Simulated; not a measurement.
# CO on a C(110) slab cut from the R-3m phase: a probe moved over the surface at fixed height, part 2 of 4

Aim: map the energy of CO on a C(110) slab cut from the R-3m phase (10 atoms of substrate and one adsorbate in a 1 × 1 cell) over two coordinates, and find its wells, ridges and stiffness.

DFT PBE+D3(BJ), scalar-relativistic, plane waves, PAW.

**6. Grid point (1/4, 2/4) of the map's two axes**

The input, input.yaml:

```yaml
crystal:
  lattice:
    - [3.6473242347, 0.0, 0.0]
    - [-1.6658829406, 3.931015097, 0.0]
    - [0.0, 0.0, 23.5809581735]
  atoms:
    - { symbol: C, position: [0.500179934, 0.3333933113, 0.1696283913] }
    - { symbol: C, position: [0.499820066, 0.6666066887, 0.1696283913] }
    - { symbol: C, position: [0.500179934, 0.8333933113, 0.2218942371] }
    - { symbol: C, position: [0.499820066, 0.1666066887, 0.2218942371] }
    - { symbol: C, position: [0.5000212339, 0.3353169667, 0.2741412245] }
    - { symbol: C, position: [0.4999787661, 0.6646830333, 0.2741412245] }
    - { symbol: C, position: [0.5001286265, 0.8366480408, 0.3266192407] }
    - { symbol: C, position: [0.4998713735, 0.1633519592, 0.3266192407] }
    - { symbol: C, position: [0.4997623712, 0.3544335279, 0.3744953071] }
    - { symbol: C, position: [0.5002376288, 0.6455664721, 0.3744953071] }
    - { symbol: O, position: [0.7497623712, 0.8544335279, 0.5271608593] }
    - { symbol: C, position: [0.7497623712, 0.8544335279, 0.5759290218] }
basis:
  ecutwfc: 420
kpoints:
  mp_grid: { grid: [8, 7, 1] }
hamiltonian:
  xc: pbe
  pseudopotentials: { kind: paw, paw: { folder: soft_1 } }
  dispersion: d3bj
scf:
  occupations: { method: gaussian, width: 0.05 }
output:
  forces: true
  eigenvalues: true
  write_density: true
  write_potential: true
  elf: true
  volumetric_format: npy
efield:
  axis: 3
  dipole_correction: true
  ramp_width: 0.04
```

Command:

```
$ dft run input.yaml --threads 1 --pin off --max-ram 3072MiB --backend cpu --events-out ev --progress --plain --runs-dir out
```

What it wrote:

```text
Warning: RAYON_NUM_THREADS=1 ignored (pool sized by the plan → 1); use --threads N
Engine: dft, aarch64-unknown-linux-gnu
Pseudopotentials: kind: paw
Pseudopotential: C, paw, valence charge 4, recommended cutoff 420 eV (normal), <dir>
Pseudopotential: O, paw, valence charge 6, recommended cutoff 420 eV (normal), <dir>
Functional definition: PBE
  parameter kappa = 0.804
  parameter beta = 0.06672455060314922
  exchange = pbe_x(kappa = kappa, mu = beta*pi^2/3)
  correlation = pbe_c(beta = beta)
Crystal: 12 atoms, lattice volume = 338.096 Å³
Basis set: ecut = 420 eV, 6591 PW (Γ), exchange–correlation on 50×60×320 points (8 copies of the dense FFT grid, shifted against one another)
Bands: 37, of which v1, the nominal top of the filled ones, is band 25 counted from 1 (24 counted from 0)
Symmetry: 1 space group operations
Space group: P1 (ITA 1), of the structure as read, at distance tolerance 7.0e-5 Å
k-points: 29 of 56 (time reversal used)
Non-local potential: C, projectors of the file, l = 0: 2, l = 1: 2, l = 2: 1
Non-local potential: O, projectors of the file, l = 0: 2, l = 1: 2, l = 2: 1
PAW form: soft (Blöchl's): semilocal exchange-correlation on the pseudo side does not see the compensation charge
PAW one-centre angular grid: C, 110 points (default); XC on 64 Gauss nodes
PAW one-centre angular grid: O, 110 points (default); XC on 64 Gauss nodes
Initial wavefunctions: pseudopotential atomic-orbital guess
Functional: x = pbe(κ = 0.804, μ = 0.2195149727645171), c = pbe(β = 0.06672455060314922)
SCF iter   1: F=—  HF=-3324.168589 eV  |F-HF|=—  |Δ(HF+E_count)|=         —  Δρ=7.46e-2  dr2=1.72e1  ethr=3.10e-3  p=0.000 e·Å  D=7.61e-7 V/Å  ΔV_dip=-0.00 eV  dr2_dipole=4.97e-3  V_vac-E_F(+/−)=8.32/8.32 eV  ⟨swp⟩=6.7  Hψ=5273  notcnv=0  defer=32
efield: sawtooth ramp at fractional position 0.8528 (placed from the atoms, in the widest stretch of the axis that holds none; the zero of the levels goes with the place), width 0.0400; the density the first Hamiltonian is built on has a dipole p = 0.000 e·Å; the dipole correction subtracts the counter field D = 7.61e-7 V/Å, which shifts the + side's vacuum level by -0.00 eV against the − side's; the planar-averaged density in the ramp window peaks in size at 9.4e-7 e/Å³
preconditioner: auto → LDOS  [metal: Δε(μ)=0.023 eV  Ē_g=13.460 eV  σ=0.050 eV  W_gap=0.25  n_scr=48 (ndim 8)  ℏωp=14.0 eV  f_vac=0.527  D(μ)=2.84/eV (n_scr^D=8)  β→1.0]
SCF iter   2: F=—  HF=-3321.392789 eV  |F-HF|=—  |Δ(HF+E_count)|=    2.78e0  Δρ=7.07e-2  dr2=1.78e1  ethr=3.10e-3  p=0.332 e·Å  D=1.78e-1 V/Å  ΔV_dip=-4.19 eV  dr2_dipole=5.64e-1  V_vac-E_F(+/−)=2.79/6.98 eV  ⟨swp⟩=4.4  Hψ=3361  notcnv=0  defer=134
SCF iter   3: F=—  HF=-3322.508418 eV  |F-HF|=—  |Δ(HF+E_count)|=    1.12e0  Δρ=7.99e-2  dr2=7.50e1  ethr=3.10e-3  p=-0.300 e·Å  D=-1.61e-1 V/Å  ΔV_dip=3.79 eV  dr2_dipole=3.83e1  V_vac-E_F(+/−)=9.97/6.18 eV  ⟨swp⟩=4.3  Hψ=3623  notcnv=0  defer=189  recentre
SCF iter   4: F=—  HF=-3317.824189 eV  |F-HF|=—  |Δ(HF+E_count)|=    4.68e0  Δρ=2.20e-2  dr2=1.40e0  ethr=3.10e-3  p=0.167 e·Å  D=8.92e-2 V/Å  ΔV_dip=-2.10 eV  dr2_dipole=6.58e-2  V_vac-E_F(+/−)=4.69/6.79 eV  ⟨swp⟩=3.4  Hψ=2858  notcnv=0  defer=147
SCF iter   5: F=—  HF=-3317.553407 eV  |F-HF|=—  |Δ(HF+E_count)|=   2.71e-1  Δρ=5.15e-3  dr2=9.89e-2  ethr=2.81e-3  p=0.129 e·Å  D=6.93e-2 V/Å  ΔV_dip=-1.63 eV  dr2_dipole=1.61e-2  V_vac-E_F(+/−)=5.07/6.70 eV  ⟨swp⟩=2.7  Hψ=2239  notcnv=0  defer=151
SCF iter   6: F=—  HF=-3317.550090 eV  |F-HF|=—  |Δ(HF+E_count)|=   3.32e-3  Δρ=1.28e-3  dr2=1.15e-2  ethr=1.98e-4  p=0.108 e·Å  D=5.76e-2 V/Å  ΔV_dip=-1.36 eV  dr2_dipole=7.40e-3  V_vac-E_F(+/−)=5.27/6.63 eV  ⟨swp⟩=2.0  Hψ=1677  notcnv=0  defer=156
SCF iter   7: F=—  HF=-3317.551242 eV  |F-HF|=—  |Δ(HF+E_count)|=   1.15e-3  Δρ=6.06e-4  dr2=6.86e-3  ethr=2.29e-5  p=0.096 e·Å  D=5.16e-2 V/Å  ΔV_dip=-1.22 eV  dr2_dipole=5.08e-3  V_vac-E_F(+/−)=5.38/6.60 eV  ⟨swp⟩=2.1  Hψ=1609  notcnv=0  defer=154
SCF iter   8: F=—  HF=-3317.550773 eV  |F-HF|=—  |Δ(HF+E_count)|=   4.69e-4  Δρ=5.12e-4  dr2=5.48e-3  ethr=1.37e-5  p=0.092 e·Å  D=4.92e-2 V/Å  ΔV_dip=-1.16 eV  dr2_dipole=4.10e-3  V_vac-E_F(+/−)=5.42/6.58 eV  ⟨swp⟩=1.5  Hψ=955  notcnv=0  defer=154
SCF iter   9: F=—  HF=-3317.549730 eV  |F-HF|=—  |Δ(HF+E_count)|=   1.04e-3  Δρ=3.59e-4  dr2=3.55e-3  ethr=1.10e-5  p=0.084 e·Å  D=4.51e-2 V/Å  ΔV_dip=-1.06 eV  dr2_dipole=2.70e-3  V_vac-E_F(+/−)=5.50/6.56 eV  ⟨swp⟩=1.0  Hψ=919  notcnv=0  defer=154
SCF iter  10: F=—  HF=-3317.548916 eV  |F-HF|=—  |Δ(HF+E_count)|=   8.14e-4  Δρ=3.14e-4  dr2=2.39e-3  ethr=7.10e-6  p=0.077 e·Å  D=4.11e-2 V/Å  ΔV_dip=-0.97 eV  dr2_dipole=1.75e-3  V_vac-E_F(+/−)=5.58/6.55 eV  ⟨swp⟩=1.0  Hψ=997  notcnv=0  defer=154
SCF iter  11: F=—  HF=-3317.547574 eV  |F-HF|=—  |Δ(HF+E_count)|=   1.34e-3  Δρ=1.59e-4  dr2=1.21e-4  ethr=4.79e-6  p=0.049 e·Å  D=2.62e-2 V/Å  ΔV_dip=-0.62 eV  dr2_dipole=2.38e-6  V_vac-E_F(+/−)=5.92/6.53 eV  ⟨swp⟩=2.0  Hψ=1673  notcnv=0  defer=151
SCF iter  12: F=—  HF=-3317.547560 eV  |F-HF|=—  |Δ(HF+E_count)|=   1.45e-5  Δρ=6.11e-5  dr2=1.82e-5  ethr=2.43e-7  p=0.049 e·Å  D=2.64e-2 V/Å  ΔV_dip=-0.62 eV  dr2_dipole=1.06e-6  V_vac-E_F(+/−)=5.92/6.54 eV  ⟨swp⟩=2.0  Hψ=1507  notcnv=0  defer=151
SCF iter  13: F=—  HF=-3317.547728 eV  |F-HF|=—  |Δ(HF+E_count)|=   1.68e-4  Δρ=3.27e-5  dr2=5.16e-6  ethr=3.63e-8  p=0.050 e·Å  D=2.66e-2 V/Å  ΔV_dip=-0.63 eV  dr2_dipole=6.59e-7  V_vac-E_F(+/−)=5.92/6.54 eV  ⟨swp⟩=2.7  Hψ=1522  notcnv=0  defer=151
SCF iter  14: F=—  HF=-3317.547728 eV  |F-HF|=—  |Δ(HF+E_count)|=   1.52e-7  Δρ=1.80e-5  dr2=1.51e-6  ethr=1.03e-8  p=0.050 e·Å  D=2.65e-2 V/Å  ΔV_dip=-0.63 eV  dr2_dipole=3.47e-9  V_vac-E_F(+/−)=5.92/6.55 eV  ⟨swp⟩=2.0  Hψ=1601  notcnv=0  defer=151
SCF iter  15: F=—  HF=-3317.547728 eV  |F-HF|=—  |Δ(HF+E_count)|=   1.30e-7  Δρ=8.46e-6  dr2=3.49e-7  ethr=3.01e-9  p=0.050 e·Å  D=2.66e-2 V/Å  ΔV_dip=-0.63 eV  dr2_dipole=7.08e-8  V_vac-E_F(+/−)=5.92/6.55 eV  ⟨swp⟩=2.0  Hψ=1502  notcnv=0  defer=151
SCF iter  16: F=-3317.547728 eV  HF=-3317.547728 eV  |F-HF|=8.86e-8  |Δ(HF+E_count)|=   7.14e-8  Δρ=2.30e-6  dr2=3.80e-8  ethr=2.00e-10  p=0.050 e·Å  D=2.66e-2 V/Å  ΔV_dip=-0.63 eV  dr2_dipole=7.81e-9  V_vac-E_F(+/−)=5.92/6.55 eV  ⟨swp⟩=24.4  Hψ=9871  notcnv=0
SCF 1 converged in 16 iterations: F = -3317.547728 eV  dr2 = 3.80e-8
WARN: The output density's exchange-correlation potential varies sharply where the density is thin. Do not read a vacuum level from v_tot or v_xc, or from such a field of the output density. On a cell that repeats whose density bears no net charge and no dipole along the vacuum's axis use v_es (v_loc + v_h of the components); under efield.dipole_correction with no amplitude use v_es + v_field, which holds any external_charges[].barrier, or the levels of the report's work_function block, which leave it out; under a non-zero efield.amplitude the vacuum is tilted and has no level; on a cell that repeats and bears such a dipole with no correction it is tilted too, and efield.dipole_correction with no amplitude gives each side of its ramp a level where efield: is served; in a cell that repeats whose density bears a net charge (total_charge, or a fill off its count) it is curved and has none; of a slab under crystal.periodic whose density bears no net charge use v_es, which has a level on each side, short of where the two are joined; of another it falls or rises all the way out and has none; of a slab beside external_charges read slab_vacuum_level instead, which it has where they leave it neutral. The grid or the basis barely resolves most such structure, and the values can differ between equally converged runs; as a rule a tighter scf.convergence.dr2_threshold does not remove it. Where the density itself ripples (under the LDA too) a higher basis.ecutwfc lessens it. The files hold the spikes' plane waves up to the density's cutoff. Files: v_tot_of_output_density and the like, and their columns of v_z.tsv (output.write_potential); v_xc_of_output_density and the like, and their columns of v_comp_z.tsv (output.write_potential_components). Measured: with its Gaussian average of σ = 0.25 Å subtracted twice, the exchange-correlation potential is over 0.1 eV at 162 of the grid points where the equally averaged density (valence and model cores) is under 1e-3 e/Å³, and 0.493 eV at the most among them, at an averaged density of 9.6e-4 e/Å³. The input density's (outcome.potential() and, of a run that writes arrays, v_tot and v_xc) is over 0.1 eV, so measured, at 466 points of its own thin density, 0.494 eV at the most. See output.write_potential in the manual, Limitations
SCF converged after 16 iterations
Free energy (F): -3317.547728 eV
Harris-Foulkes:  -3317.547728 eV  (|F-HF|=8.86e-8)
Internal energy: -3317.544520 eV  (E = F + TS)
E sigma→0 (E₀):  -3317.546124 eV
Entropy (-TS):   -0.003208 eV (-0.267 meV/atom)
Fermi energy:    -2.158875 eV
Dipole field:    D = 0.026502 V/Å  (p = 0.049517 e·Å, saw-weighted, corrected)
Work function:   Φ+ = 5.9197 eV   Φ− = 6.5446 eV
Levels:          The Fermi level and band energies are counted from a zero that moves with the ramp; work functions are not
--- Per-component energies (eV) ---
  E_band       = -525.084885
  E_kinetic    = 1110.589254
  E_local      = -22983.524051  (includes V_loc(G=0)·N_el)
  E_nonlocal   = 315.651609
  E_hartree    = 10933.938739
  E_xc         = -574.950513
  E_vxc        = -709.400678  (∫ρ·V_xc dr)
  E_paw        = -1262.134125  (= ΣΔE_a)
  E_vpaw       = -127.674830  (= ΣTr[D̂ρ^β])
  E_aug_tail   = 0.000938  (compensation charges beyond the density's cutoff)
  E_efield     = 0.000656  (sawtooth field / dipole correction)
  E_vefield    = 1.399943  (∫n·V_field dr)
  E_ewald      = 9144.141732
  E_disp       = -1.258760  (pairwise vdW)
  E_smearing   = -0.003208  (= −TS)
  E_closure    = 0.000000  (closes the sum)
  Σ components = -3317.547728   (vs F -3317.547728, Δ=0.00e0)
--- Forces (eV/Å), atoms counted from 1 ---
  atom   1  C     -2.63374760     6.16203833     1.17500921
  atom   2  C      2.63364929    -6.16210926     1.17511734
  atom   3  C     -0.15869496     0.37907209    -1.17519478
  atom   4  C      0.15869850    -0.37817909    -1.17514730
  atom   5  C      0.00524108    -0.00379141     0.00158323
  atom   6  C     -0.00386594     0.00166283     0.00231796
  atom   7  C     -0.00239427     0.00491204     0.00630769
  atom   8  C     -0.00076866     0.00023638     0.00002242
  atom   9  C      0.00066423    -0.00198808     0.01596266
  atom  10  C      0.00034646    -0.00563960    -0.00029736
  atom  11  O      0.00132449     0.00492112     1.51378929
  atom  12  C     -0.00044351    -0.00116109    -1.53931660
  max |Σ_I F_I| component: 1.54e-4 eV/Å
--- Band table (eV; the first three rows and the last of 29) ---
  k-point 0: bands = ["-25.8711", "-20.8770", "-19.0270", "-16.3147", "-15.4604", "-14.8594", "-13.9710", "-13.7294", "-11.0095", "-10.8770", "-10.8293", "-10.6659", "-8.4784", "-8.4185", "-8.2547", "-7.7466", "-7.2751", "-6.9456", "-6.1608", "-5.9832", "-4.2136", "-3.6170", "-3.5354", "-3.4828", "-1.5310", "-1.4696", "-0.8914", "-0.4047", "0.0893", "1.3085", "1.6675", "1.7258", "3.0467", "3.4120", "3.4704", "3.9763", "4.7762"]
  k-point 1: bands = ["-25.8698", "-20.7527", "-18.9106", "-16.6586", "-16.1437", "-15.0118", "-13.6156", "-12.9106", "-11.7561", "-10.9979", "-10.4846", "-9.8577", "-8.7299", "-8.4610", "-8.2587", "-7.6598", "-7.2665", "-6.9017", "-6.1163", "-5.9084", "-4.2941", "-4.2464", "-3.5614", "-3.4856", "-2.5782", "-1.1127", "-0.2881", "-0.1703", "0.3819", "1.1159", "1.6521", "1.6584", "3.2542", "3.6630", "3.6831", "4.1699", "4.9930"]
  k-point 2: bands = ["-25.8667", "-20.3832", "-18.5784", "-17.8286", "-16.2951", "-15.7197", "-12.8621", "-12.5399", "-11.6537", "-10.9837", "-9.7078", "-9.4599", "-8.8709", "-8.5514", "-8.2678", "-7.4904", "-7.3901", "-6.9539", "-6.0177", "-5.6868", "-5.2791", "-4.4132", "-3.9077", "-3.4248", "-3.2056", "-1.6742", "-0.8145", "0.7452", "1.0045", "1.4133", "1.6273", "2.0504", "3.8013", "4.2781", "4.3941", "4.4289", "4.7476"]
  k-point 28: bands = ["-25.8413", "-19.6243", "-18.8224", "-17.8355", "-17.0246", "-15.4488", "-13.2930", "-12.1566", "-10.9133", "-10.2855", "-9.9843", "-8.9282", "-8.7289", "-8.5357", "-8.4618", "-8.1032", "-8.0087", "-7.2574", "-6.8333", "-6.2374", "-5.6729", "-5.2322", "-4.2953", "-4.1819", "-3.0144", "-2.0821", "-1.1252", "0.4278", "0.5937", "1.1475", "1.6004", "3.2074", "4.0151", "5.6068", "5.6689", "6.0527", "6.5697"]
```

Run time: 62 s. Hardware: 1 thread of Arm Neoverse V1, shared host; peak memory 0.57 GiB.

Read from this run: work function 5.92 eV (top face), 6.54 eV (bottom face); dipole along +c 0.050 e·Å per cell.

Plane-averaged electrostatic potential energy of an electron across the slab, counted from the Fermi level:

(z (Å), V (eV)): (0.00, 6.54), (0.29, 6.54), (0.88, 6.54), (1.18, 6.54), (1.47, 6.53), (2.06, 6.47), (2.36, 6.37), (2.65, 6.11), (3.24, 3.89), (3.54, -0.44), (3.83, -5.25), (4.42, -2.60), (4.72, -1.80), (5.31, -7.06), (5.60, -4.06), (5.90, -1.96), (6.48, -7.44), (6.78, -4.95), (7.07, -1.95), (7.66, -7.54), (7.96, -5.97), (8.25, -3.17), (8.84, -6.67), (9.14, -3.87), (9.43, 1.27), (10.02, 4.92), (10.32, 5.32), (10.61, 5.47), (11.20, 5.47), (11.50, 5.26), (11.79, 4.33), (12.38, 0.12), (12.67, 0.29), (12.97, 1.11), (13.56, -1.69), (13.85, -0.03), (14.15, 3.11), (14.74, 5.53), (15.03, 5.77), (15.62, 5.90), (15.92, 5.91), (16.21, 5.92), (16.80, 5.92), (17.10, 5.92), (17.39, 5.92), (17.98, 5.92), (18.28, 5.92), (18.57, 5.92), (19.16, 5.92), (19.45, 5.92)

Density in a lattice plane of the grid's cell (edges 3.65 and 23.58 Å, at 0.833 of the third edge), which holds C and O.

Ten even steps from ' ' (0.00 e/Å³) to '@' (2.91 e/Å³):
```
            
            
            
            
            
            
            
        ----
      ..@@%%
        ----
            
            
    ..++::  
    ..==::  
    ..==::  
    ::++::  
      ....  
            
            
            
```
Columns run along the first of these edges and rows up along the second, over one cell in 6 and 20 even steps from the bottom left corner. Atoms in the plane (fractional): C at (0.50, 0.22), C at (0.50, 0.33), O at (0.75, 0.53), C at (0.75, 0.58).

ELF in the same plane.

Values, 12 rows by 6 columns:
```
0.00 0.00 0.00 0.00 0.00 0.00
0.00 0.00 0.00 0.00 0.00 0.00
0.00 0.00 0.00 0.00 0.00 0.00
0.30 0.00 0.00 0.42 0.89 0.89
0.78 0.08 0.16 0.80 0.62 0.68
0.60 0.02 0.05 0.65 0.90 0.89
0.01 0.01 0.25 0.65 0.66 0.33
0.01 0.39 0.63 0.12 0.64 0.31
0.01 0.13 0.51 0.77 0.81 0.40
0.03 0.04 0.46 0.79 0.77 0.51
0.00 0.01 0.05 0.14 0.13 0.03
0.00 0.00 0.00 0.00 0.00 0.00
```
Columns run along the first of these edges and rows up along the second, over one cell in 6 and 12 even steps from the bottom left corner. Atoms in the plane (fractional): C at (0.50, 0.22), C at (0.50, 0.33), O at (0.75, 0.53), C at (0.75, 0.58).

Both are smooth fields of the valence electrons: close to the nuclei they are not physical.

Outside the cores ELF peaks at 1.00 beside C, off the lines to its neighbours, 0.8 Å from C; 0.93 on the C–C line, 0.6 Å from C; 0.92 beside O, off the lines to its neighbours, 0.6 Å from O.

[end of part 2 of 4]
